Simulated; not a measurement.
# ScCuO2: response to strain

Aim: deform ScCuO2 (equal xx and yy strain of +1 %) and compute stress, forces and field gradients with LAPW, PAW and all-electron datasets made for the crystal.

Computed with an electronic-structure code (DFT PBEsol, scalar-relativistic, unless a step's input says otherwise).

## Step 1: Starting point

Symmetry: R-3m, No. 166, trigonal system. Conventional cell: a = 3.215 Å, b = 3.215 Å, c = 17.089 Å, α = 90.00°, β = 90.00°, γ = 120.00°. Sc (site symmetry -3m) has 6 O at 2.13 Å in its first shell of neighbours. Around Cu (site symmetry -3m) lie 2 O at 1.80 Å. Around O (site symmetry 3m) lie 1 Cu at 1.80 Å and 3 Sc at 2.13 Å.

Coordinates:

```cif
data_structure
_symmetry_space_group_name_H-M 'P 1'
_symmetry_Int_Tables_number 1
_cell_length_a 5.9912
_cell_length_b 5.9912
_cell_length_c 5.9912
_cell_angle_alpha 31.132
_cell_angle_beta 31.132
_cell_angle_gamma 31.132
_cell_volume 51.01
loop_
_atom_site_label
_atom_site_type_symbol
_atom_site_fract_x
_atom_site_fract_y
_atom_site_fract_z
_atom_site_occupancy
Sc1 Sc 0.50000 0.50000 0.50000 1
Cu1 Cu 0.00000 0.00000 0.00000 1
O1 O 0.10520 0.10520 0.10520 1
O2 O 0.89480 0.89480 0.89480 1
```

Atoms are numbered in the order of the input: Sc1, Cu2, O3, O4.

## Step 2: After the deformation

Space group R-3m before, R-3m after.

## Step 3: Full-potential LAPW

Input file input.yaml:

```yaml
crystal:
  lattice:
    - [1.6238264754, 0.9375166527, 5.69633]
    - [-1.6238264754, 0.9375166527, 5.69633]
    - [0.0, -1.8750333053, 5.69633]
  atoms:
    - { symbol: Sc, position: [0.5, 0.5, 0.5] }
    - { symbol: Cu, position: [0.0, 0.0, 0.0] }
    - { symbol: O, position: [0.1052, 0.1052, 0.1052] }
    - { symbol: O, position: [0.8948, 0.8948, 0.8948] }
kpoints:
  mp_grid: { grid: [12, 12, 12] }
  band_path:
    path:
      - [0.0, 0.0, 0.0]
      - [0.5, 0.5, 0.5]
      - [0.8152750509, 0.1847249491, 0.5]
      - [0.5, -0.1847249491, 0.1847249491]
      - [0.5, 0.0, 0.0]
      - [0.0, 0.0, 0.0]
      - [0.3423624745, -0.3423624745, 0.0]
      - [0.6576375255, 0.0, 0.3423624745]
      - [0.5, 0.0, 0.5]
    npoints: 5
scf:
  occupations: { method: fermi_dirac, width: 0.05 }
hamiltonian:
  xc: pbesol
  pseudopotentials: { kind: all_electron, lapw: { basis_error: 0.001 } }
output:
  forces: true
  stress: true
  eigenvalues: true
```

Started as:

```sh
> dft run input.yaml --threads 1 --pin off --max-ram 4096MiB --backend cpu --events-out ev --progress --plain --runs-dir out
```

What it wrote:

```text
LAPW: plane waves up to 11.709 Å⁻¹, error target 1.0e-3 eV per atom; small_component_spin mean_spin; O in spheres of 0.801 Å, 8 of its electrons in bands, Dirac shells []; Sc in spheres of 0.996 Å, 19 of its electrons in bands, Dirac shells []; Cu in spheres of 0.996 Å, 19 of its electrons in bands, Dirac shells []
Engine: dft
Pseudopotentials: kind: all_electron
Pseudopotential: Sc, LAPW, valence charge 19, Koelling and Harmon's equation, gaussian nucleus
Pseudopotential: Cu, LAPW, valence charge 19, Koelling and Harmon's equation, gaussian nucleus
Pseudopotential: O, LAPW, valence charge 8, Koelling and Harmon's equation, gaussian nucleus
Functional definition: PBEsol
  exchange = pbesol_x
  correlation = pbesol_c
Crystal: 4 atoms, lattice volume = 52.031 Å³
Basis set: ecut = 522.361561868523 eV, 1407 PW (Γ), FFT grids on a1−a3, a2−a3, a3, exchange–correlation at level 2
Bands: 33, of which v1, the nominal top of the filled ones, is band 27 counted from 1 (26 counted from 0)
Symmetry: 12 space group operations
Space group: R-3m (ITA 166), of the structure as read, at distance tolerance 3.7e-5 Å
k-points: 189 of 1728
Non-local potential: Sc, projectors of the file, none
Non-local potential: Cu, projectors of the file, none
Non-local potential: O, projectors of the file, none
Initial density: superposition of atomic densities (chi_scale 0.1, normalization cell, long waves kept (reshape's long-wave potential 0.08 eV rms))
Initial wavefunctions: plane waves of lowest kinetic energy (no species holds an atomic orbital)
Functional: x = pbesol(κ = 0.804, μ = 0.12345679012345678), c = pbesol(β = 0.046)
iter 1 solved again at ethr=4.53e-2 eV; its pass at ethr=1.00e-1 eV (dr2=2.45e1 eV) is discarded
SCF iter   1: F=—  HF=-69862.826543 eV  |F-HF|=—  |Δ(HF+E_count)|=         —  Δρ=1.65e-1  dr2=2.45e1  ethr=4.53e-2  ⟨swp⟩=2.0  Hψ=38981  notcnv=0
preconditioner: auto → Kerker (q_TF=auto, 2.745 Å⁻¹)  [metal: Δε(μ)=0.004 eV  Ē_g=10.014 eV  σ=0.050 eV  W_gap=0.02  n_scr=22 (ndim 8)  ℏωp=26.2 eV  f_vac=0.002  D(μ)=3.70/eV (n_scr^D=36)]
SCF iter   2: F=—  HF=-69867.824513 eV  |F-HF|=—  |Δ(HF+E_count)|=    5.00e0  Δρ=8.56e-2  dr2=3.65e0  ethr=4.53e-2  ⟨swp⟩=3.0  Hψ=19392  notcnv=0
preconditioner: auto → Resta (q_TF=auto, 2.745 Å⁻¹)  ε∞=4.3  [insulator: Δε(μ)=2.957 eV  Ē_g=15.923 eV  σ=0.050 eV  W_gap=1.00  n_scr=22 (ndim 8)  ℏωp=29.1 eV  f_vac=0.001  D(μ)=0.00/eV (n_scr^D=0)  ε∞_Penn≈4.3]
SCF iter   3: F=—  HF=-69857.895277 eV  |F-HF|=—  |Δ(HF+E_count)|=    9.93e0  Δρ=4.26e-2  dr2=1.16e0  ethr=6.76e-3  ⟨swp⟩=3.0  Hψ=20184  notcnv=0
SCF iter   4: F=—  HF=-69857.216849 eV  |F-HF|=—  |Δ(HF+E_count)|=   6.78e-1  Δρ=2.08e-2  dr2=3.91e-1  ethr=2.15e-3  ⟨swp⟩=3.0  Hψ=20439  notcnv=0
SCF iter   5: F=—  HF=-69857.120127 eV  |F-HF|=—  |Δ(HF+E_count)|=         —  Δρ=1.29e-2  dr2=1.30e-1  ethr=7.25e-4  ⟨swp⟩=3.0  Hψ=18851  notcnv=0
the basis was enlarged: its passes take 476.5 KiB over the memory plan, 1 of 1 planned eigensolver slots
iter 6 solved again at ethr=1.52e-5 eV; its pass at ethr=2.40e-4 eV (dr2=8.23e-3 eV) is discarded
SCF iter   6: F=—  HF=-69857.087887 eV  |F-HF|=—  |Δ(HF+E_count)|=   3.22e-2  Δρ=2.89e-3  dr2=8.22e-3  ethr=1.52e-5  ⟨swp⟩=2.0  Hψ=32564  notcnv=0
SCF iter   7: F=—  HF=-69857.087867 eV  |F-HF|=—  |Δ(HF+E_count)|=   1.97e-5  Δρ=1.14e-3  dr2=1.10e-3  ethr=1.52e-5  ⟨swp⟩=3.0  Hψ=18825  notcnv=0
SCF iter   8: F=—  HF=-69857.087792 eV  |F-HF|=—  |Δ(HF+E_count)|=   7.49e-5  Δρ=3.21e-4  dr2=8.95e-5  ethr=2.03e-6  ⟨swp⟩=3.0  Hψ=18713  notcnv=0
SCF iter   9: F=—  HF=-69857.087792 eV  |F-HF|=—  |Δ(HF+E_count)|=   3.46e-7  Δρ=6.65e-5  dr2=3.11e-6  ethr=1.66e-7  ⟨swp⟩=3.0  Hψ=18433  notcnv=0
SCF iter  10: F=—  HF=-69857.087792 eV  |F-HF|=—  |Δ(HF+E_count)|=   1.71e-7  Δρ=2.77e-5  dr2=4.92e-7  ethr=5.76e-9  ⟨swp⟩=3.0  Hψ=19314  notcnv=0
SCF iter  11: F=-69857.087792 eV  HF=-69857.087792 eV  |F-HF|=3.07e-8  |Δ(HF+E_count)|=   2.14e-7  Δρ=5.64e-6  dr2=1.90e-8  ethr=9.11e-10  ⟨swp⟩=2.9  Hψ=17830  notcnv=0
SCF 1 converged in 11 iterations: F = -69857.087792 eV  dr2 = 1.90e-8
NSCF: frozen V_eff on 41 k-points
SCF converged after 11 iterations
Free energy (F): -69857.087792 eV
Harris-Foulkes:  -69857.087792 eV  (|F-HF|=3.07e-8)
Internal energy: -69857.087792 eV  (E = F + TS)
E sigma→0 (E₀):  -69857.087792 eV
Fermi energy:    10.353078 eV
--- Per-component energies (eV) ---
  E_band       = -5767.512615
  E_kinetic    = 70789.984283
  E_xc         = -3294.038484
  E_electrostatic = -137353.033591  (all electrons and nuclei)
  E_smearing   = -0.000000  (= −TS)
  E_closure    = 0.000000  (closes the sum)
  E_atoms      = -69827.805989  (free atoms, spherical and without spin; not in F)
  Σ components = -69857.087792   (vs F -69857.087792, Δ=0.00e0)
  Basis errors (estimates in eV, not in F): energy 4.0e-4 per atom: plane waves 3.6e-4 (2.2e-4 summed), levels above the bands 1.6e-44, relativity 8.6e-8, radial functions 3.5e-5, core shells 6.9e-8; eigenvalues (radial functions only) 4.4e-6; not estimated: angular momenta, meshes, grids; target (lapw.basis_error) 1.0e-3; muffin-tin radii O 0.801 Å, Sc 0.996 Å, Cu 0.996 Å
--- Forces (eV/Å), atoms counted from 1 ---
  atom   1  Sc     0.00000000    -0.00000000     0.00000000
  atom   2  Cu     0.00000000     0.00000000     0.00000000
  atom   3  O     -0.00000000     0.00000000     0.91639344
  atom   4  O      0.00000000    -0.00000000    -0.91639344
  max |Σ_I F_I| component: 1.11e-16 eV/Å
--- Stress (GPa, compression-positive) ---
       -6.063135       0.000000       0.000000
        0.000000      -6.063135       0.000000
        0.000000       0.000000      -3.111114
  P = ⅓ Tr σ = -5.0791 GPa (-50.791 kbar)
--- Band table (eV; the first three rows and the last of 189) ---
  k-point 0: bands = ["-494.4922", "-494.4922", "-458.3026", "-372.5432", "-372.5240", "-372.5240", "-101.6507", "-59.3995", "-59.0967", "-59.0967", "-39.4894", "-18.3414", "-18.0186", "-18.0186", "-9.3344", "-8.1277", "2.5769", "4.8431", "4.8431", "6.0516", "6.4242", "7.0467", "7.0467", "7.9707", "7.9707", "8.3768", "8.3768", "11.7907", "12.4365", "12.4365", "13.2885", "15.3555", "15.3555"]
  k-point 1: bands = ["-494.4922", "-494.4922", "-458.3026", "-372.5432", "-372.5240", "-372.5240", "-101.6507", "-59.3994", "-59.0970", "-59.0968", "-39.4857", "-18.3316", "-18.0581", "-18.0251", "-9.2722", "-8.1551", "2.6540", "4.7144", "4.8797", "6.1553", "6.2968", "6.9547", "7.0536", "7.9608", "8.0006", "8.3954", "8.4045", "11.8968", "12.4100", "12.5307", "13.2922", "15.0363", "15.3372"]
  k-point 2: bands = ["-494.4922", "-494.4922", "-458.3026", "-372.5432", "-372.5240", "-372.5240", "-101.6507", "-59.3994", "-59.0976", "-59.0970", "-39.4757", "-18.3055", "-18.1630", "-18.0429", "-9.1043", "-8.2289", "2.8683", "4.4886", "4.9805", "5.8476", "6.3149", "6.7239", "7.1899", "7.9480", "8.0773", "8.4600", "8.4780", "12.1445", "12.3563", "12.7727", "13.2908", "14.7303", "15.2950"]
  k-point 188: bands = ["-494.4922", "-494.4922", "-458.3026", "-372.5432", "-372.5240", "-372.5240", "-101.6507", "-59.3995", "-59.0967", "-59.0967", "-39.4894", "-18.3438", "-18.0186", "-18.0186", "-9.1225", "-8.3951", "3.9034", "4.2490", "5.1272", "5.1272", "6.2448", "6.2448", "6.4975", "7.9758", "7.9758", "9.0598", "9.0598", "12.4016", "12.4016", "12.8197", "13.4532", "14.8307", "15.1490"]
```

Wall time 3.9 min (1 thread of Intel Xeon Platinum 8259CL at 2.50GHz (Skylake/Cascade Lake), shared host); peak memory 1.9 GiB.

In short: pressure -5.08 GPa; gap 2.07 eV, direct at L; largest force 0.916 eV/Å.

## Step 4: PAW on the default files

Input file input.yaml:

```yaml
crystal:
  lattice:
    - [1.6238264754, 0.9375166527, 5.69633]
    - [-1.6238264754, 0.9375166527, 5.69633]
    - [0.0, -1.8750333053, 5.69633]
  atoms:
    - { symbol: Sc, position: [0.5, 0.5, 0.5] }
    - { symbol: Cu, position: [0.0, 0.0, 0.0] }
    - { symbol: O, position: [0.1052, 0.1052, 0.1052] }
    - { symbol: O, position: [0.8948, 0.8948, 0.8948] }
kpoints:
  mp_grid: { grid: [12, 12, 12] }
scf:
  occupations: { method: fermi_dirac, width: 0.05 }
hamiltonian:
  xc: pbesol
  pseudopotentials: { kind: paw }
output:
  forces: true
  stress: true
  eigenvalues: true
  efg: { contact_densities: true }
```

Started as:

```sh
> dft run input.yaml --threads 1 --pin off --max-ram 4096MiB --backend cpu --events-out ev --progress --plain --runs-dir out
```

What it wrote:

```text
basis.fft_grid_basis auto: the FFT boxes are laid along the combinations [[1, 0, -1], [0, 1, -1], [0, 0, 1]] of the cell's own vectors, 3.248, 3.248 and 5.997 Å long. The dense box has 24×24×45 points. Along the cell's own vectors, as sized, it would have 45×45×45, 3.52 times as many. Of the 12 symmetry operations that the crystal satisfies within crystal.symmetry.tolerance (time reversal apart; of a slab, those that keep its plane) the dense box along the cell's own vectors carries 12, and the one as laid loses 8 of those. basis.fft_grid_basis: typed keeps the cell's own vectors: state it where this run's energies or levels are differenced outside the engine with another run's, or held beside a run that keeps those vectors.
[... 1 set-up line as earlier in the session ...]
Pseudopotentials: kind: paw
Pseudopotential: Sc, paw, valence charge 11, recommended cutoff 420 eV (normal)
Pseudopotential: Cu, paw, valence charge 19, recommended cutoff 420 eV (normal)
Pseudopotential: O, paw, valence charge 6, recommended cutoff 420 eV (normal)
[... 3 set-up lines as earlier in the session ...]
Crystal: 4 atoms, lattice volume = 52.031 Å³
Basis set: ecut = 420 eV, 1039 PW (Γ), FFT grids on a1−a3, a2−a3, a3, exchange–correlation on 48×48×90 points (8 copies of the dense FFT grid, shifted against one another)
Bands: 26, of which v1, the nominal top of the filled ones, is band 21 counted from 1 (20 counted from 0)
[... 2 set-up lines as earlier in the session ...]
k-points: 189 of 1728
Non-local potential: Sc, projectors of the file, l = 0: 3, l = 1: 2, l = 2: 3, l = 3: 1
Non-local potential: Cu, projectors of the file, l = 0: 3, l = 1: 2, l = 2: 3, l = 3: 1
Non-local potential: O, projectors of the file, l = 0: 2, l = 1: 2, l = 2: 1
PAW form: soft (Blöchl's): semilocal exchange-correlation on the pseudo side does not see the compensation charge
PAW frozen core: Sc, regenerated for the run's functional, and the local potential with it (the file was generated under x = pbe(κ = 0.804, μ = 0.2195149727645171), c = pbe(β = 0.06672455060314922))
PAW frozen core: Cu, regenerated for the run's functional, and the local potential with it (the file was generated under x = pbe(κ = 0.804, μ = 0.2195149727645171), c = pbe(β = 0.06672455060314922))
PAW frozen core: O, regenerated for the run's functional, and the local potential with it (the file was generated under x = pbe(κ = 0.804, μ = 0.2195149727645171), c = pbe(β = 0.06672455060314922))
PAW one-centre angular grid: Sc, 590 points (default); XC on 64 Gauss nodes
PAW one-centre angular grid: Cu, 590 points (default); XC on 64 Gauss nodes
PAW one-centre angular grid: O, 110 points (default); XC on 64 Gauss nodes
Initial density: superposition of atomic densities (neutral atoms: chi_scale 0, normalization atom), corrected by the library's trained network
Initial wavefunctions: pseudopotential atomic-orbital guess
[... 1 set-up line as earlier in the session ...]
SCF iter   1: F=—  HF=-9826.329651 eV  |F-HF|=—  |Δ(HF+E_count)|=         —  Δρ=1.69e-2  dr2=1.13e-1  ethr=1.77e-3  ⟨swp⟩=4.9  Hψ=17580  notcnv=0
preconditioner: auto → none  [insulator: Δε(μ)=1.956 eV  Ē_g=13.163 eV  σ=0.050 eV  W_gap=1.00  n_scr=16 (ndim 8)  ℏωp=29.1 eV  f_vac=0.017  D(μ)=0.00/eV (n_scr^D=0)  ε∞_Penn≈5.9]
SCF iter   2: F=—  HF=-9826.333251 eV  |F-HF|=—  |Δ(HF+E_count)|=   3.60e-3  Δρ=1.82e-2  dr2=1.35e-1  ethr=2.70e-4  ⟨swp⟩=2.0  Hψ=9679  notcnv=0  defer=156
SCF iter   3: F=—  HF=-9826.303879 eV  |F-HF|=—  |Δ(HF+E_count)|=   2.94e-2  Δρ=3.47e-3  dr2=4.22e-3  ethr=2.70e-4  ⟨swp⟩=2.1  Hψ=7532  notcnv=0  defer=156
SCF iter   4: F=—  HF=-9826.303233 eV  |F-HF|=—  |Δ(HF+E_count)|=   6.45e-4  Δρ=9.72e-4  dr2=3.26e-4  ethr=1.00e-5  ⟨swp⟩=2.0  Hψ=7358  notcnv=0  defer=156
SCF iter   5: F=—  HF=-9826.303210 eV  |F-HF|=—  |Δ(HF+E_count)|=   2.31e-5  Δρ=4.31e-4  dr2=4.05e-5  ethr=7.75e-7  ⟨swp⟩=2.1  Hψ=8123  notcnv=0  defer=156
SCF iter   6: F=—  HF=-9826.303216 eV  |F-HF|=—  |Δ(HF+E_count)|=   5.86e-6  Δρ=1.44e-4  dr2=3.38e-6  ethr=9.64e-8  ⟨swp⟩=2.5  Hψ=7474  notcnv=0  defer=156
SCF iter   7: F=-9826.303218 eV  HF=-9826.303218 eV  |F-HF|=1.29e-8  |Δ(HF+E_count)|=   2.23e-6  Δρ=1.29e-5  dr2=4.58e-8  ethr=2.38e-10  ⟨swp⟩=5.8  Hψ=21711  notcnv=0
SCF 1 converged in 7 iterations: F = -9826.303218 eV  dr2 = 4.58e-8
SCF converged after 7 iterations
Free energy (F): -9826.303218 eV
Harris-Foulkes:  -9826.303218 eV  (|F-HF|=1.29e-8)
Internal energy: -9826.303218 eV  (E = F + TS)
E sigma→0 (E₀):  -9826.303218 eV
Fermi energy:    10.215604 eV
--- Per-component energies (eV) ---
  E_band       = -643.417419
  E_kinetic    = 910.413057
  E_local      = -6671.375609  (includes V_loc(G=0)·N_el)
  E_nonlocal   = 572.471053
  E_hartree    = 2807.776642
  E_xc         = -337.764913
  E_vxc        = -430.540297  (∫ρ·V_xc dr)
  E_paw        = -2864.753478  (= ΣΔE_a)
  E_vpaw       = -639.941044  (= ΣTr[D̂ρ^β])
  E_aug_tail   = 0.005223  (compensation charges beyond the density's cutoff)
  E_ewald      = -4243.480996
  E_core_change = 0.405803  (= ΣΔE_core)
  E_smearing   = -0.000000  (= −TS)
  E_closure    = 0.000000  (closes the sum)
  Σ components = -9826.303218   (vs F -9826.303218, Δ=0.00e0)
--- Forces (eV/Å), atoms counted from 1 ---
  atom   1  Sc    -0.00000000    -0.00000000     0.00000000
  atom   2  Cu    -0.00000000    -0.00000000    -0.00000000
  atom   3  O     -0.00000000     0.00000000     0.91182415
  atom   4  O      0.00000000    -0.00000000    -0.91182415
  max |Σ_I F_I| component: 3.33e-16 eV/Å
--- Stress (GPa, compression-positive) ---
       -6.082362       0.000000       0.000000
        0.000000      -6.082362       0.000000
        0.000000       0.000000      -3.199701
  P = ⅓ Tr σ = -5.1215 GPa (-51.215 kbar)
--- PAW observables at the nuclei: V_zz in 10²¹ V/m², potentials from the cell's mean, atoms counted from 1 ---
  atom   1  Sc V_zz =    +3.105969   η = 0.0000   by run symmetry: allowed
            electrostatic potential = -2368.637123 V   contact ρ = 48427.667496 e/Å³
  atom   2  Cu V_zz =    -6.257756   η = 0.0000   by run symmetry: allowed
            electrostatic potential = -3755.626084 V   contact ρ = 147253.613549 e/Å³
  atom   3  O  V_zz =    +4.035011   η = 0.0000   by run symmetry: allowed
            electrostatic potential = -622.948408 V   contact ρ = 2142.578258 e/Å³
  atom   4  O  V_zz =    +4.035011   η = 0.0000   by run symmetry: allowed
            electrostatic potential = -622.948408 V   contact ρ = 2142.578258 e/Å³
--- Band table (eV; the first three rows and the last of 189) ---
  k-point 0: bands = ["-101.7833", "-59.5508", "-59.2162", "-59.2162", "-39.6227", "-18.4782", "-18.1561", "-18.1561", "-9.4739", "-8.2660", "2.4374", "4.7047", "4.7047", "5.9163", "6.2849", "6.9095", "6.9095", "7.8501", "7.8501", "8.2400", "8.2400", "11.6519", "12.3011", "12.3011", "13.1501", "15.2199"]
  k-point 1: bands = ["-101.7832", "-59.5508", "-59.2164", "-59.2163", "-39.6191", "-18.4685", "-18.1956", "-18.1626", "-9.4117", "-8.2933", "2.5145", "4.5763", "4.7414", "6.0196", "6.1586", "6.8177", "6.9156", "7.8401", "7.8801", "8.2586", "8.2677", "11.7583", "12.2747", "12.3951", "13.1538", "14.9010"]
  k-point 2: bands = ["-101.7832", "-59.5508", "-59.2171", "-59.2164", "-39.6090", "-18.4423", "-18.3006", "-18.1803", "-9.2435", "-8.3671", "2.7288", "4.3510", "4.8422", "5.7105", "6.1783", "6.5867", "7.0510", "7.8265", "7.9569", "8.3231", "8.3411", "12.0067", "12.2211", "12.6366", "13.1525", "14.5949"]
  k-point 188: bands = ["-101.7832", "-59.5509", "-59.2162", "-59.2162", "-39.6227", "-18.4807", "-18.1561", "-18.1561", "-9.2619", "-8.5336", "3.7666", "4.1107", "4.9901", "4.9901", "6.1067", "6.1067", "6.3578", "7.8552", "7.8552", "8.9222", "8.9222", "12.2664", "12.2664", "12.6848", "13.3139", "14.6925"]
```

Run time: 17 s. Hardware: 1 thread of Intel Xeon Platinum 8259CL at 2.50GHz (Skylake/Cascade Lake), shared host; peak memory 0.59 GiB.

In short: pressure -5.12 GPa; gap on the k mesh 2.08 eV; largest force 0.912 eV/Å; Vzz Sc1 3.11 (η = 0.00), Cu2 -6.26 (η = 0.00), O3 4.04 (η = 0.00) (10²¹ V/m²).

(Part 1 of 2 ends here.)
